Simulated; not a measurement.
# CH3F3GeSe: one molecule under many settings, part 2 of 2

Gaussian basis; the settings change from run to run. Earlier steps stand in the parts before.

## 7. SVWN5/6-31G*

Options: multiplicity 3, atoms shaken by 0.03 Å.

The input, in.yaml:

```yaml
crystal:
  periodic: [false, false, false]
  atoms:
    - {symbol: C, position_ang: [-0.140467, -1.343791, 0.946483]}
    - {symbol: Se, position_ang: [1.374399, -0.605911, -0.004781]}
    - {symbol: Ge, position_ang: [0.285176, 1.105208, -0.898053]}
    - {symbol: F, position_ang: [-1.037672, 0.758443, -1.887560]}
    - {symbol: F, position_ang: [1.295665, 2.129310, -1.891759]}
    - {symbol: F, position_ang: [-0.373081, 2.219702, 0.253072]}
    - {symbol: H, position_ang: [-0.490840, -0.505974, 1.725628]}
    - {symbol: H, position_ang: [-0.984493, -1.558119, 0.321382]}
    - {symbol: H, position_ang: [0.188527, -2.195140, 1.521594]}
basis:
  gaussian: {orbitals: "6-31G*"}
magnetization: {spin_polarized: true, initial_magnetization: 2}
hamiltonian: {xc: {name: SVWN5}}
```

The run is started by

```console
dft run in.yaml --threads 4 --pin off --events-out ev --progress --plain --max-ram 11315MiB
```

Output:

```text
Functional definition: SVWN5
  name "SVWN5"
  cite "Dirac, Proc. Camb. Phil. Soc. 26, 376 (1930) doi:10.1017/S0305004100016108"
  cite "Slater, Phys. Rev. 81, 385 (1951) doi:10.1103/PhysRev.81.385"
  cite "Vosko, Wilk & Nusair, Can. J. Phys. 58, 1200 (1980) doi:10.1139/p80-159"
  exchange = slater_x
  correlation = vwn5_c
1410 factors; their error is unknown
mean field evaluation 1: about -130838.8647 eV, gradient 5.1e1 eV
mean field evaluation 2: about -130778.6085 eV, gradient 1.3e2 eV
mean field evaluation 4: about -130846.7198 eV, gradient 1.5e1 eV
mean field evaluation 8: about -130848.0999 eV, gradient 4.5e-1 eV
mean field evaluation 16: about -130848.0281 eV, gradient 2.7e-3 eV
mean field evaluation 32: about -130839.6142 eV, gradient 2.8e1 eV
mean field evaluation 64: about -130847.8971 eV, gradient 3.5e0 eV
mean field -130848.02814778 eV, -4808.5763424519 hartree, gradient 4.5e-5 eV, S^2 2.000960; 6 other end points of the search recorded, 0 dependent functions left out
reference -130848.02818747 eV, -4808.5763439107 hartree; 52, 50 occupied and 84, 86 virtual orbitals, 1410 factors
Total energy: -130848.02818747 eV, -4808.5763439107 hartree
```

Run time: 4 s. Hardware: 4 threads of Arm Neoverse V1, shared host; peak memory 0.28 GiB.

⟨S²⟩ 2.001.

## 8. SPW92/cc-pVDZ

This run has charge +1, multiplicity 2, high accuracy.

The input, in.yaml:

```yaml
crystal:
  periodic: [false, false, false]
  atoms:
    - {symbol: C, position_ang: [-0.186734, -1.293105, 0.986461]}
    - {symbol: Se, position_ang: [1.377683, -0.654947, -0.013225]}
    - {symbol: Ge, position_ang: [0.300897, 1.150537, -0.928216]}
    - {symbol: F, position_ang: [-1.067433, 0.733742, -1.873808]}
    - {symbol: F, position_ang: [1.335472, 2.061096, -1.939213]}
    - {symbol: F, position_ang: [-0.334724, 2.238881, 0.234419]}
    - {symbol: H, position_ang: [-0.500364, -0.546690, 1.711621]}
    - {symbol: H, position_ang: [-0.992544, -1.547451, 0.302855]}
    - {symbol: H, position_ang: [0.156248, -2.188265, 1.502105]}
basis:
  gaussian: {orbitals: cc-pVDZ}
total_charge: 1
magnetization: {spin_polarized: true, initial_magnetization: 1}
hamiltonian: {xc: {name: SPW92}}
accuracy: high
```

Launched as before.

Output:

```text
Functional definition: SPW92
  name "SPW92"
  cite "Dirac, Proc. Camb. Phil. Soc. 26, 376 (1930) doi:10.1017/S0305004100016108"
  cite "Slater, Phys. Rev. 81, 385 (1951) doi:10.1103/PhysRev.81.385"
  cite "Perdew & Wang, Phys. Rev. B 45, 13244 (1992) doi:10.1103/PhysRevB.45.13244"
  exchange = slater_x
  correlation = pw_c
2779 factors; integrals over basis functions are off by at most 4.6e-9 eV
mean field evaluation 1: about -130834.2713 eV, gradient 7.4e1 eV
mean field evaluation 2: about -130653.5183 eV, gradient 2.1e2 eV
mean field evaluation 4: about -130852.8611 eV, gradient 2.4e1 eV
mean field evaluation 8: about -130855.4924 eV, gradient 3.7e-1 eV
mean field evaluation 16: about -130855.4946 eV, gradient 2.0e-4 eV
mean field evaluation 32: about -130848.5137 eV, gradient 2.4e1 eV
mean field -130855.49458798 eV, -4808.8507290682 hartree, gradient 6.9e-8 eV, S^2 0.751247; 4 other end points of the search recorded, 0 dependent functions left out
reference -130855.49459151 eV, -4808.8507291980 hartree; 51, 50 occupied and 74, 75 virtual orbitals, 2779 factors
Total energy: -130855.49459151 eV, -4808.8507291980 hartree
```

Run time: 6.5 s. Hardware: 4 threads of Arm Neoverse V1, shared host; peak memory 0.52 GiB.

⟨S²⟩ 0.751.

## 9. LC-wPBE/aug-cc-pVDZ

Options: atoms shaken by 0.15 Å.

The input, in.yaml:

```yaml
crystal:
  periodic: [false, false, false]
  atoms:
    - {symbol: C, position_ang: [-0.216810, -1.378285, 0.904568]}
    - {symbol: Se, position_ang: [1.127748, -0.631571, -0.002144]}
    - {symbol: Ge, position_ang: [0.336094, 1.133994, -0.747655]}
    - {symbol: F, position_ang: [-1.145980, 0.838365, -1.912443]}
    - {symbol: F, position_ang: [1.430660, 2.065823, -2.030267]}
    - {symbol: F, position_ang: [-0.166846, 2.267399, 0.197599]}
    - {symbol: H, position_ang: [-0.513239, -0.780153, 1.867728]}
    - {symbol: H, position_ang: [-1.089468, -1.358670, 0.267372]}
    - {symbol: H, position_ang: [0.466579, -2.405194, 1.750364]}
basis:
  gaussian: {orbitals: aug-cc-pVDZ}
hamiltonian: {xc: {name: LC-wPBE}}
output: {forces: true}
```

Same command.

Output, cut to the lines that bear on the results:

```text
Functional definition: LC-wPBE
  name "LC-wPBE"
  cite "Vydrov & Scuseria, J. Chem. Phys. 125, 234109 (2006) doi:10.1063/1.2409292"
  cite "Heyd & Scuseria, J. Chem. Phys. 120, 7274 (2004) doi:10.1063/1.1668634"
  cite "Ernzerhof & Perdew, J. Chem. Phys. 109, 3313 (1998) doi:10.1063/1.476928"
  cite "Perdew, Burke & Ernzerhof, Phys. Rev. Lett. 77, 3865 (1996) doi:10.1103/PhysRevLett.77.3865"
  parent pbe
[...]
1862 factors; their error is unknown
777 factors; integrals over basis functions are off by at most 1.8e-5 eV
[...]
mean field -131082.19901129 eV, -4817.1819629592 hartree, gradient 2.9e-5 eV, S^2 0.000000; 0 other end points of the search recorded, 0 dependent functions left out
[...]
reference -131082.19901130 eV, -4817.1819629596 hartree; 51, 51 occupied and 140, 140 virtual orbitals, 1862 factors
Total energy: -131082.19901130 eV, -4817.1819629596 hartree
Atom 0 at    -0.216810    -1.378285     0.904568 Å, force    -0.664183    -1.602197     7.167705 eV/Å
Atom 1 at     1.127748    -0.631571    -0.002144 Å, force     5.730659    -2.543901    -0.329852 eV/Å
Atom 2 at     0.336094     1.133994    -0.747655 Å, force    -0.162967    -0.073568   -11.007045 eV/Å
Atom 3 at    -1.145980     0.838365    -1.912443 Å, force     2.224871     0.327476     2.114156 eV/Å
Atom 4 at     1.430660     2.065823    -2.030267 Å, force    -1.698639    -1.902314     2.606281 eV/Å
Atom 5 at    -0.166846     2.267399     0.197599 Å, force    -2.527111     5.610200     4.791256 eV/Å
Atom 6 at    -0.513239    -0.780153     1.867728 Å, force     0.488974    -0.668002    -1.853257 eV/Å
Atom 7 at    -1.089468    -1.358670     0.267372 Å, force    -0.634257    -1.727670     0.053838 eV/Å
Atom 8 at     0.466579    -2.405194     1.750364 Å, force    -2.757347     2.579976    -3.543081 eV/Å
Dipole moment:     0.053125    -0.815131     1.044148 e Å
```

It took 5.5 s on 4 threads of Arm Neoverse V1, shared host; peak memory 0.58 GiB.

Largest force 11.008 eV/Å, dipole 6.37 D.

## 10. BHLYP/aug-pcseg-2

Set apart from the defaults: D3(BJ) with three-body dispersion.

The input, in.yaml:

```yaml
crystal:
  periodic: [false, false, false]
  atoms:
    - {symbol: C, position_ang: [-0.186734, -1.293105, 0.986461]}
    - {symbol: Se, position_ang: [1.377683, -0.654947, -0.013225]}
    - {symbol: Ge, position_ang: [0.300897, 1.150537, -0.928216]}
    - {symbol: F, position_ang: [-1.067433, 0.733742, -1.873808]}
    - {symbol: F, position_ang: [1.335472, 2.061096, -1.939213]}
    - {symbol: F, position_ang: [-0.334724, 2.238881, 0.234419]}
    - {symbol: H, position_ang: [-0.500364, -0.546690, 1.711621]}
    - {symbol: H, position_ang: [-0.992544, -1.547451, 0.302855]}
    - {symbol: H, position_ang: [0.156248, -2.188265, 1.502105]}
basis:
  gaussian: {orbitals: aug-pcseg-2}
hamiltonian: {xc: {name: BHLYP}, dispersion: d3bjatm}
output: {forces: true}
```

Same command.

Output, cut to the lines that bear on the results:

```text
Functional definition: BHLYP
  name "BHLYP"
  cite "Becke, J. Chem. Phys. 98, 1372 (1993) doi:10.1063/1.464304"
  cite "Becke, Phys. Rev. A 38, 3098 (1988) doi:10.1103/PhysRevA.38.3098"
  cite "Lee, Yang & Parr, Phys. Rev. B 37, 785 (1988) doi:10.1103/PhysRevB.37.785"
[...]
2088 factors; their error is unknown
[...]
mean field -131109.83891328 eV, -4818.1977106222 hartree, gradient 6.5e-5 eV, S^2 0.000000; 0 other end points of the search recorded, 0 dependent functions left out
[...]
reference -131109.83913320 eV, -4818.1977187041 hartree; 51, 51 occupied and 320, 320 virtual orbitals, 2088 factors
Total energy: -131110.16741046 eV, -4818.2097826710 hartree
Atom 0 at    -0.186734    -1.293105     0.986461 Å, force    -0.258444    -0.173902     0.213309 eV/Å
Atom 1 at     1.377683    -0.654947    -0.013225 Å, force    -0.018104     0.063756    -0.039690 eV/Å
Atom 2 at     0.300897     1.150537    -0.928216 Å, force    -0.178103     0.326148    -0.173330 eV/Å
Atom 3 at    -1.067433     0.733742    -1.873808 Å, force     0.360419     0.137302     0.251898 eV/Å
Atom 4 at     1.335472     2.061096    -1.939213 Å, force    -0.301538    -0.214508     0.260718 eV/Å
Atom 5 at    -0.334724     2.238881     0.234419 Å, force     0.159359    -0.277688    -0.332464 eV/Å
Atom 6 at    -0.500364    -0.546690     1.711621 Å, force     0.098959    -0.244978    -0.245695 eV/Å
Atom 7 at    -0.992544    -1.547451     0.302855 Å, force     0.263944     0.092079     0.226653 eV/Å
Atom 8 at     0.156248    -2.188265     1.502105 Å, force    -0.126493     0.291791    -0.161399 eV/Å
Dipole moment:     0.042158    -0.672817     0.466258 e Å
```

Wall time 24 s (4 threads of Arm Neoverse V1, shared host); peak memory 2.1 GiB.

Largest force 0.462 eV/Å, dipole 3.94 D.

## 11. The runs in one table

```
               level  charge  multiplicity  geometry  functions  energy (eV)   time
  PBE0-DH/def2-mTZVP      -1             2    scaled        157  -132152.251   27 s
  wB97X/ANO-RCC-VTZP       1             2    shaken        248  -130240.576   30 s
     PBEsol/def2-SVP       0             1   relaxed        135  -130945.569  1.7 s
   PBE0/ANO-RCC-VTZP       0             1   relaxed        248  -132461.393   19 s
LC-wPBE/x2c-TZVPPall       0             3   relaxed        262  -132460.637   33 s
        SVWN5/6-31G*       0             3    shaken        136  -130848.028    4 s
       SPW92/cc-pVDZ       1             2   relaxed        125  -130855.495  6.5 s
 LC-wPBE/aug-cc-pVDZ       0             1    shaken        191  -131082.199  5.5 s
   BHLYP/aug-pcseg-2       0             1   relaxed        371  -131110.167   24 s
```

## 12. Outcome

This closing draws on all 2 parts.

| quantity | value |
| --- | --- |
| runs | 9 |
| quickest | PBEsol/def2-SVP, 1.7 s |
| slowest | LC-wPBE/x2c-TZVPPall, 33 s |
| spread of total energies, same state and geometry | 1515.8 eV |
| dipole, same state and geometry | 3.44 to 4.06 D |

**Reading.** LC-wPBE/x2c-TZVPPall took 19 times as long as PBEsol/def2-SVP. The jobs differ in tasks and options as well as level. The totals spread over 1516 eV; they can't be compared across methods or bases. Some of these runs are scalar-relativistic and others not, which shifts the totals of all-electron atoms past neon by several eV an atom and more; core potentials, where a basis has them, take the core out of the total altogether. At the PBE0-D4/def2-TZVP geometry and in the same state, the sound runs without point charges leave forces up to 0.69 eV/Å (PBEsol/def2-SVP), against 11.0 eV/Å where the atoms were moved. At that geometry and state the dipole changes by 18 % between the lowest and highest value.
